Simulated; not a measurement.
# CH₃CaO radical: geometry and frequencies at several levels

The task, for CH₃CaO radical: geometry and frequencies at several levels. Spin multiplicity 2.

Program: an electronic-structure code. Level of theory: the levels named in each step. These are calculated values, not measurements.

### 1 The starting structure

Bond lengths: C1–O2 1.382 Å, O2–Ca3 1.839 Å, C1–H4 1.084 Å, C1–H5 1.099 Å, C1–H6 1.119 Å. Angles: C1–O2–Ca3 165.4°, O2–C1–H4 111.5°, O2–C1–H5 110.7°, O2–C1–H6 110.9°, H4–C1–H5 108.1°, H4–C1–H6 108.0°, H5–C1–H6 107.5°.

Coordinates:

```xyz
6

C    -1.9927   -0.6381   -0.0350
O    -0.7393   -0.0559   -0.0209
Ca    1.0698    0.2741    0.0218
H    -2.2034   -1.1480    0.8977
H    -2.7721    0.1210   -0.1928
H    -2.0774   -1.3841   -0.8647
```

### 2 A rough first relaxation, PBE-D4/def2-SVP

File input.yaml:

```yaml
crystal:
  periodic: [false, false, false]
  atoms:
    - { symbol: C, position_ang: [-1.99274, -0.63815, -0.03497] }
    - { symbol: O, position_ang: [-0.73929, -0.05595, -0.02093] }
    - { symbol: Ca, position_ang: [1.06977, 0.27408, 0.02179] }
    - { symbol: H, position_ang: [-2.20342, -1.14802, 0.89774] }
    - { symbol: H, position_ang: [-2.77212, 0.12102, -0.19283] }
    - { symbol: H, position_ang: [-2.07737, -1.38413, -0.86469] }
magnetization:
  spin_polarized: true
  initial_magnetization: 1
basis:
  gaussian: { orbitals: def2-SVP }
hamiltonian:
  xc: pbe
  dispersion: d4
relax:
  f_tol: 0.03
  max_steps: 200
```

On the command line:

```console
$ dft run input.yaml --threads 2 --pin off --max-ram 5120MiB --backend cpu --events-out ev --progress --plain --runs-dir out
```

After this run come: Relaxation, PBE0-D4/def2-TZVPP; Frequencies, PBE0-D4/def2-TZVPP; Relaxation, PBE-D4/def2-TZVPP; Frequencies, PBE-D4/def2-TZVPP; Relaxation, r2SCAN-D4/def2-TZVPP; Frequencies, r2SCAN-D4/def2-TZVPP; Relaxation, B3LYP-D4/def2-TZVPP; Frequencies, B3LYP-D4/def2-TZVPP; Relaxation, B2PLYP/def2-TZVPP.

**Question.** What will these runs give? Wanted: C1–O2 at B2PLYP/def2-TZVPP; O2–Ca3 at B2PLYP/def2-TZVPP; frequencies at B3LYP-D4/def2-TZVPP.

**Answer**, as computed:

```
                          quantity             value
        C1–O2 at B2PLYP/def2-TZVPP           1.392 Å
       O2–Ca3 at B2PLYP/def2-TZVPP           1.992 Å
frequencies at B3LYP-D4/def2-TZVPP  140 to 2988 cm⁻¹
```

What this shows: The C–O distance spreads over 0.015 Å, from PBE0-D4/def2-TZVPP (shortest) to PBE-D4/def2-TZVPP. A measured dipole moment of CH3CaO is 1.58 D (quoted in “Observation and laser spectroscopy of ytterbium monomethoxide, YbOCH3”, 2020, arxiv:2012.01212); the calculated 1.48 D misses it by -6.1 %. That is B2PLYP/def2-TZVPP. No mode is imaginary, so the geometry is a minimum.

**Sources of the measured values.**

“Observation and laser spectroscopy of ytterbium monomethoxide, YbOCH3”, 2020, arxiv:2012.01212 quotes, for the gas of CH3CaO: dipole moment 1.58 ± 0.08 D.

Timing: 10 timed runs behind this (inputs of 6 atoms) took 7.1 to 77 s of wall time each (median 38 s), on 2 threads of Intel Xeon Platinum 8488C (Sapphire Rapids). Of these: PBE-D4/def2-TZVPP relaxation, 12 s; PBE0-D4/def2-TZVPP relaxation, 19 s; r2SCAN-D4/def2-TZVPP relaxation, 26 s; B2PLYP/def2-TZVPP relaxation, 54 s; PBE0-D4/def2-TZVPP vibrational analysis, 67 s; r2SCAN-D4/def2-TZVPP vibrational analysis, 77 s. This isn't a like-for-like benchmark. The hosts were shared, and the program was a development build.
